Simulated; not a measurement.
# CsGeCl3: energy landscapes

The task, for CsGeCl3: disturb the structure and relax it again and break the symmetry and see whether a relaxation comes back.

Method: DFT LDA, scalar-relativistic, plane waves, PAW.

2 further runs of the same task are left out: 2 that didn't finish.

## 1. The structure to begin with

It takes space group R3m (No. 160, trigonal). Conventional cell: a = 7.288 Å, b = 7.288 Å, c = 8.933 Å, α = 90.00°, β = 90.00°, γ = 120.00°. Cs (site symmetry 3m) is surrounded by 12 Cl at 3.64 to 3.65 Å. Around Ge (site symmetry 3m) lie 6 Cl at 2.45 to 2.70 Å. Cl (site symmetry m) is surrounded by 2 Ge at 2.45 to 2.70 Å.

Coordinates:

```
CELL_PARAMETERS angstrom
3.64390 2.10381 2.97783
-3.64390 2.10381 2.97783
0.00000 -4.20762 2.97783
ATOMIC_POSITIONS crystal
Cs 0.99350 0.99350 0.99350
Ge 0.50098 0.50098 0.50098
Cl 0.49244 0.49244 0.97665
Cl 0.49244 0.97665 0.49244
Cl 0.97665 0.49244 0.49244
```

It goes back to an entry of the Materials Project, which need not be the stable form.

It is the result of an earlier relaxation at this level (volume 27.39 Å³/atom; gap on the mesh: 0.65 eV).

## 2. The reference cell

The reference gives a free energy of -12859.5966 eV, pressure 0.00 GPa, largest force 0.002 eV/Å and gap on the mesh 0.65 eV. It was computed beforehand with the settings of the runs below.

## 3. The disturbance

Cell sheared at random, sigma 0.01, atoms nudged by 0.01 Å. Displacements in the unstrained cell, with the mean shift removed:

| atom | ux (Å) | uy (Å) | uz (Å) |
| --- | --- | --- | --- |
| Cs1 | -0.008 | -0.016 | 0.002 |
| Ge2 | 0.011 | 0.002 | 0.003 |
| Cl3 | -0.007 | 0.006 | 0.008 |
| Cl4 | -0.001 | 0.005 | 0.000 |
| Cl5 | 0.006 | 0.004 | -0.012 |

Strain (xx, yy, zz, yz, xz, xy; engineering shear): (-0.0110, 0.0073, 0.0037, -0.0101, 0.0189, 0.0058).

## 4. Single point of the disturbed structure

input.yaml reads:

```yaml
crystal:
  lattice:
    - [3.6381871923, 2.1146423831, 3.0126886221]
    - [-3.5696912969, 2.0934473263, 2.9438458349]
    - [0.0158924901, -4.2531674776, 3.0101142487]
  atoms:
    - { symbol: Cs, position: [0.99125518, 0.9935792522, 0.9962944845] }
    - { symbol: Ge, position: [0.5029186424, 0.4999544258, 0.5009283211] }
    - { symbol: Cl, position: [0.4927718149, 0.494760686, 0.9766497018] }
    - { symbol: Cl, position: [0.4926578142, 0.9772386325, 0.4916408217] }
    - { symbol: Cl, position: [0.9763965586, 0.4904670135, 0.490486681] }
basis:
  ecutwfc: 420
kpoints:
  mp_grid: { grid: [6, 6, 6] }
hamiltonian:
  xc: lda
scf:
  occupations: { method: gaussian, width: 0.05 }
output:
  forces: true
  stress: true
  eigenvalues: true
```

Command:

```sh
$ dft run input.yaml --threads 1 --pin off --max-ram 2560MiB --backend cpu --events-out ev --progress --plain --runs-dir out
```

Standard output, shortened:

```text
Warning: RAYON_NUM_THREADS=1 ignored (pool sized by the plan → 1); use --threads N
[...]
Pseudopotentials: kind: paw
Pseudopotential: Cs, paw, valence charge 9, recommended cutoff 420 eV (normal), Cs.paw
Pseudopotential: Ge, paw, valence charge 14, recommended cutoff 420 eV (normal), Ge.paw
Pseudopotential: Cl, paw, valence charge 7, recommended cutoff 420 eV (normal), Cl.paw
Functional definition: SPW92
[...]
Crystal: 5 atoms, lattice volume = 136.940 Å³
Basis set: ecut = 420 eV, 2665 PW (Γ)
Bands: 27, of which v1, the nominal top of the filled ones, is band 22 counted from 1 (21 counted from 0)
Symmetry: 1 space group operations
Space group: P1 (ITA 1), of the structure as read, at distance tolerance 5.2e-5 Å
k-points: 112 of 216 (time reversal used)
[...]
SCF iter   1: F=—  HF=-12859.603314 eV  |F-HF|=—  |Δ(HF+E_count)|=         —  Δρ=5.37e-3  dr2=4.10e-2  ethr=1.77e-3  ⟨swp⟩=6.5  Hψ=14195  notcnv=0
[...]
SCF iter   7: F=-12859.586326 eV  HF=-12859.586326 eV  |F-HF|=7.59e-9  |Δ(HF+E_count)|=   2.77e-7  Δρ=5.48e-6  dr2=6.10e-8  ethr=2.27e-10  ⟨swp⟩=9.6  Hψ=14463  notcnv=0
[...]
SCF converged after 7 iterations
Free energy (F): -12859.586326 eV
[...]
E sigma→0 (E₀):  -12859.586326 eV
Fermi energy:    6.150815 eV
[...]
--- Forces (eV/Å), atoms counted from 1 ---
  atom   1  Cs     0.01038964     0.01803056    -0.00392903
  atom   2  Ge     0.02003744    -0.03308539    -0.00166695
  atom   3  Cl     0.00785573     0.02196566    -0.02574259
  atom   4  Cl    -0.03805994     0.00709329     0.02513014
  atom   5  Cl    -0.00022294    -0.01399991     0.00623690
[...]
--- Stress (GPa, compression-positive) ---
        0.520952      -0.289746      -0.502637
       -0.289746      -0.331337       0.418899
       -0.502637       0.418899      -0.011921
  P = ⅓ Tr σ = 0.0592 GPa (0.592 kbar)
--- Band table (eV; the first three rows and the last of 112) ---
  k-point 0: bands = ["-19.6877", "-19.6846", "-19.6625", "-19.6607", "-19.6544", "-15.8202", "-10.7611", "-9.7163", "-9.6813", "-2.7269", "-2.7196", "-2.6966", "-1.4339", "-0.4851", "-0.3608", "-0.0512", "2.1912", "2.2091", "2.2555", "2.5400", "2.5633", "2.5804", "8.7201", "8.9932", [...]
[...]
```

Run time: 75 s. Hardware: 1 thread of Intel Xeon at 2.50GHz (Skylake/Cascade Lake), shared host; peak memory 0.59 GiB.

## 5. Changed: occupations.method fermi_dirac, occupations.width 0.005

input.yaml: that of step 4 with these lines changed.

```diff
@@ -18,6 +18,6 @@
 scf:
-  occupations: { method: gaussian, width: 0.05 }
+  occupations: { method: fermi_dirac, width: 0.005 }
 output:
   forces: true
+  eigenvalues: true
   stress: true
-  eigenvalues: true
```

Command:

```sh
$ dft run input.yaml --threads 1 --pin off --max-ram 2560MiB --backend cpu --events-out ev --progress --plain --runs-dir out
```

Standard output, shortened:

```text
Warning: RAYON_NUM_THREADS=1 ignored (pool sized by the plan → 1); use --threads N
[...]
[... 5 set-up lines as earlier in the session ...]
[...]
Crystal: 5 atoms, lattice volume = 136.940 Å³
Basis set: ecut = 420 eV, 2665 PW (Γ)
Bands: 27, of which v1, the nominal top of the filled ones, is band 22 counted from 1 (21 counted from 0)
[... 2 set-up lines as earlier in the session ...]
k-points: 112 of 216 (time reversal used)
[...]
SCF iter   1: F=—  HF=-12859.603292 eV  |F-HF|=—  |Δ(HF+E_count)|=         —  Δρ=5.37e-3  dr2=4.10e-2  ethr=1.77e-3  ⟨swp⟩=7.1  Hψ=14448  notcnv=0
[...]
SCF iter   7: F=-12859.586326 eV  HF=-12859.586326 eV  |F-HF|=1.46e-8  |Δ(HF+E_count)|=   2.60e-7  Δρ=5.59e-6  dr2=6.00e-8  ethr=2.27e-10  ⟨swp⟩=6.2  Hψ=13066  notcnv=0
[...]
SCF converged after 7 iterations
Free energy (F): -12859.586326 eV
[...]
E sigma→0 (E₀):  -12859.586326 eV
Fermi energy:    6.150803 eV
[...]
--- Forces (eV/Å), atoms counted from 1 ---
  atom   1  Cs     0.01038964     0.01803027    -0.00392685
  atom   2  Ge     0.02003819    -0.03308568    -0.00165785
  atom   3  Cl     0.00785578     0.02196881    -0.02574506
  atom   4  Cl    -0.03805824     0.00709230     0.02512866
  atom   5  Cl    -0.00022564    -0.01400151     0.00623453
[...]
--- Stress (GPa, compression-positive) ---
        0.520939      -0.289747      -0.502638
       -0.289747      -0.331353       0.418901
       -0.502638       0.418901      -0.011934
  P = ⅓ Tr σ = 0.0592 GPa (0.592 kbar)
--- Band table (eV; the first three rows and the last of 112) ---
[... band rows left out ...]
[...]
```

Run time: 72 s. Hardware: 1 thread of Intel Xeon at 2.50GHz (Skylake/Cascade Lake), shared host; peak memory 0.59 GiB.

| run | ending | energy change | pressure (GPa) | gap (eV) | force (eV/Å) | cycles | time |
| --- | --- | --- | --- | --- | --- | --- | --- |
| step 4 | converged | 0 | 0.1 | 0.54 | 0.05 | 7 | 75 s |
| variant | converged | 0.0 meV/atom (σ→0) | 0.1 | 0.54 | 0.05 | 7 | 72 s |

The changed input (smearing) leaves the energy the same to the digits printed.

## 6. Relaxing from there

input.yaml: that of step 4 with these lines changed.

```diff
@@ -23 +23,9 @@
   eigenvalues: true
+  write_density: true
+  write_potential: true
+  elf: true
+  volumetric_format: npy
+relax:
+  adjacent_minimum: "off"
+  f_tol: 0.01
+  max_steps: 80
```

Command:

```sh
$ dft run input.yaml --threads 1 --pin off --max-ram 2560MiB --backend cpu --events-out ev --progress --plain --runs-dir out
```

Standard output, shortened:

```text
Warning: output.stress: scf.convergence.dr2_threshold = 1e-7 eV (the SCF's general default) is looser than the 5e-10 eV advised for a printed stress (1e-10 eV for each atom of the cell: 5). What an SCF threshold leaves in a stress goes as its square root, and in the free energy as the [...]
Warning: RAYON_NUM_THREADS=1 ignored (pool sized by the plan → 1); use --threads N
[...]
[... 5 set-up lines as earlier in the session ...]
[...]
Crystal: 5 atoms, lattice volume = 136.940 Å³
Basis set: ecut = 420 eV, 2665 PW (Γ)
Bands: 27, of which v1, the nominal top of the filled ones, is band 22 counted from 1 (21 counted from 0)
[... 2 set-up lines as earlier in the session ...]
[...]
  atom   1  Cs     0.00022006     0.00019361    -0.00042499
  atom   2  Ge     0.00236384    -0.00165011     0.00353918
  atom   3  Cl    -0.00044215     0.00217120    -0.00139458
  atom   4  Cl    -0.00040913     0.00054758     0.00001859
  atom   5  Cl    -0.00173314    -0.00127229    -0.00173608
[...]
--- Stress (GPa, compression-positive) ---
        0.436257      -0.237566      -0.444702
       -0.237566      -0.279465       0.324602
       -0.444701       0.324602      -0.037477
  P = ⅓ Tr σ = 0.0398 GPa (0.398 kbar)
--- Band table (eV; the first three rows and the last of 112) ---
[... band rows left out ...]
[...]
--- Relaxed structure (5 steps of the walk, 5 accepted, 0 SCFs on fresh bases) ---
  F+E_penalty+E_count = -12859.58819132 eV   max|allowed force component| = 3.539e-3 eV/Å
  atoms:
    - { symbol: Cs, position: [0.9935303623837324, 0.9922151860869367, 0.9941629770339298] }
    - { symbol: Ge, position: [0.5023074698262014, 0.4963697034650237, 0.5033259363682718] }
    - { symbol: Cl, position: [0.4926934446861612, 0.49249762478765424, 0.9726401026793354] }
    - { symbol: Cl, position: [0.4916255085887875, 0.9845988595145493, 0.4930851817188857] }
    - { symbol: Cl, position: [0.9758432246151173, 0.49031863614583576, 0.49278581229957663] }
```

It took 6.2 min on 1 thread of Intel Xeon at 2.50GHz (Skylake/Cascade Lake), shared host; peak memory 0.63 GiB.

Step by step:

```csv
step,energy from step 1 (eV/cell),largest force component (eV/Å)
1,0.0000,0.0381
2,-0.0005,0.0358
3,-0.0014,0.0248
4,-0.0019,0.0035
5,-0.0019,0.0035
```

Step 1 is the start.

Density in a lattice plane of the grid's cell (edges 5.18 and 5.21 Å, at 0.490 of the third edge), which holds Ge and Cl.

Ten even steps from '0' (0.01 e/Å³) to '9' (46.04 e/Å³):
```
000000000000000000000000
000000000000000000000000
000000000000000000000000
000000000000000000000000
000000000000000000000000
000000000000000000000000
000000000000000000000000
000000000000100000000000
000000000003531000000000
000000000015961000000000
000000000002431000000000
000000000000000000000000
000000000000000000000000
000000000000000000000000
000000000000000000000000
000000000000000000000000
000000000000000000000000
000000000000000000000000
000000000000000000000000
000000000000000000000000
```
Columns run along the first of these edges and rows up along the second, over one cell in 24 and 20 even steps from the bottom left corner. Atoms in the plane (fractional): Ge at (0.50, 0.50), Cl at (0.49, 0.97), Cl at (0.98, 0.49).

ELF in the same plane.

Ten even steps from ' ' (0.00) to '@' (0.88):
```
        ::++%%@@@@@@%%==--**%%@@@@@@##==..      
        ..==##%%@@@@@@####%%@@@@@@%%++::        
          ..==##%%@@@@@@@@@@@@@@%%**--..        
--::..      ::==**##%%%%%%%%%%##++--..    ..::--
##**==::      ..--==++******++==::..    ::==**##
@@@@%%++::..  ..::------------::......::++##%%@@
@@@@@@%%++::..::--======--------::::--++##@@@@@@
@@@@@@@@##--::--====--::::::--------==##@@@@@@@@
##%%@@@@##==----====::      ..----==++%%@@@@%%**
--##@@@@%%++--==++==..  ..  ..--====**%%@@%%**--
++%%@@@@##==--==++==::      ..--====++%%@@%%##++
@@@@@@@@##==::--++++==--::--======--==##@@@@@@@@
@@@@@@%%++::..::==++++++++++====--::--**%%@@@@@@
@@@@%%**--..  ..::--========----::....--**%%@@@@
%%##**--..      ..::::----::::....    ..--++##%%
++==::..      ..::--==++++++==--::..    ..::--==
..          ::==**##%%%%%%%%%%##++--..        ..
          ::++##%%@@@@@@@@@@@@@@%%**--..        
        ..==##@@@@@@@@%%##%%@@@@@@%%**--        
        ::++%%@@@@@@%%++--**@@@@@@@@##==..      
```
Columns run along the first of these edges and rows up along the second, over one cell in 24 and 20 even steps from the bottom left corner. Atoms in the plane (fractional): Ge at (0.50, 0.50), Cl at (0.49, 0.97), Cl at (0.98, 0.49).

Both are smooth fields of the valence electrons: close to the nuclei they are not physical.

The highest ELF values outside the cores: 0.89 in the shell around Cl, 0.8 Å from Cl; 0.89 beside Cl, off the lines to its neighbours, 0.8 Å from Cl; 0.52 beside Ge, off the lines to its neighbours, 0.9 Å from Ge.

## 7. Breaking the symmetry

All atoms moved at random, sigma 0.02 Å a component. Displacements in the unstrained cell, with the mean shift removed:

| atom | ux (Å) | uy (Å) | uz (Å) |
| --- | --- | --- | --- |
| Cs1 | -0.004 | -0.005 | -0.009 |
| Ge2 | 0.030 | 0.008 | -0.007 |
| Cl3 | -0.031 | -0.007 | 0.006 |
| Cl4 | 0.002 | -0.004 | 0.008 |
| Cl5 | 0.004 | 0.009 | 0.002 |

## 8. The disturbed cell, one point

input.yaml reads:

```yaml
crystal:
  lattice:
    - [3.6439022287, 2.1038079326, 2.9778285515]
    - [-3.6439022287, 2.1038079326, 2.9778285515]
    - [0.0, -4.2076158653, 2.9778285515]
  atoms:
    - { symbol: Cs, position: [0.9914557618, 0.9926865462, 0.9933474362] }
    - { symbol: Ge, position: [0.5048472359, 0.4966546198, 0.4989268624] }
    - { symbol: Cl, position: [0.4882716433, 0.4969006855, 0.9785202356] }
    - { symbol: Cl, position: [0.4933320958, 0.9769642109, 0.4939029032] }
    - { symbol: Cl, position: [0.9780932733, 0.4927939476, 0.4913025727] }
basis:
  ecutwfc: 420
kpoints:
  mp_grid: { grid: [6, 6, 6] }
hamiltonian:
  xc: lda
scf:
  occupations: { method: gaussian, width: 0.05 }
output:
  forces: true
  stress: true
  eigenvalues: true
```

Command:

```sh
$ dft run input.yaml --threads 1 --pin off --max-ram 2560MiB --backend cpu --events-out ev --progress --plain --runs-dir out
```

Standard output, shortened:

```text
Warning: RAYON_NUM_THREADS=1 ignored (pool sized by the plan → 1); use --threads N
[...]
[... 5 set-up lines as earlier in the session ...]
[...]
Crystal: 5 atoms, lattice volume = 136.969 Å³
Basis set: ecut = 420 eV, 2721 PW (Γ)
Bands: 27, of which v1, the nominal top of the filled ones, is band 22 counted from 1 (21 counted from 0)
[... 2 set-up lines as earlier in the session ...]
k-points: 112 of 216 (time reversal used)
[...]
SCF iter   1: F=—  HF=-12859.611646 eV  |F-HF|=—  |Δ(HF+E_count)|=         —  Δρ=5.35e-3  dr2=4.05e-2  ethr=1.77e-3  ⟨swp⟩=6.5  Hψ=14171  notcnv=0
[...]
SCF iter   7: F=-12859.594720 eV  HF=-12859.594720 eV  |F-HF|=9.79e-8  |Δ(HF+E_count)|=   1.71e-8  Δρ=6.01e-6  dr2=3.16e-8  ethr=2.27e-10  ⟨swp⟩=9.2  Hψ=14323  notcnv=0
[...]
SCF converged after 7 iterations
Free energy (F): -12859.594720 eV
[...]
E sigma→0 (E₀):  -12859.594720 eV
Fermi energy:    6.149685 eV
[...]
--- Forces (eV/Å), atoms counted from 1 ---
  atom   1  Cs     0.00368212     0.00684689     0.00748981
  atom   2  Ge    -0.05625268    -0.01348761     0.01434221
  atom   3  Cl     0.04371532     0.00762791    -0.00927145
  atom   4  Cl     0.00368002     0.01052568    -0.00528585
  atom   5  Cl     0.00517420    -0.01151242    -0.00725589
[...]
--- Stress (GPa, compression-positive) ---
       -0.037142      -0.013707       0.070356
       -0.013707      -0.078692       0.027208
        0.070356       0.027209      -0.071242
  P = ⅓ Tr σ = -0.0624 GPa (-0.624 kbar)
--- Band table (eV; the first three rows and the last of 112) ---
[... band rows left out ...]
[...]
```

It took 75 s on 1 thread of Intel Xeon at 2.50GHz (Skylake/Cascade Lake), shared host; peak memory 0.59 GiB.

## 9. Results

| quantity | value |
| --- | --- |
| cost of the disturbance (test of stability by relaxation, step 3) | 2.1 meV/atom |
| end of the relaxation, from the reference (test of stability by relaxation, step 3) | +1.7 meV/atom |
| final space group (test of stability by relaxation, step 3) | P1 (tolerance 0.05 Å; reference R3m) |
| step 5, run with occupations.method fermi_dirac, occupations.width 0.005 (against step 4) | 0.0 meV/atom |

In words: Test of stability by relaxation, step 3: it ends 1.7 meV/atom above the reference, since the strained cell was held fixed.
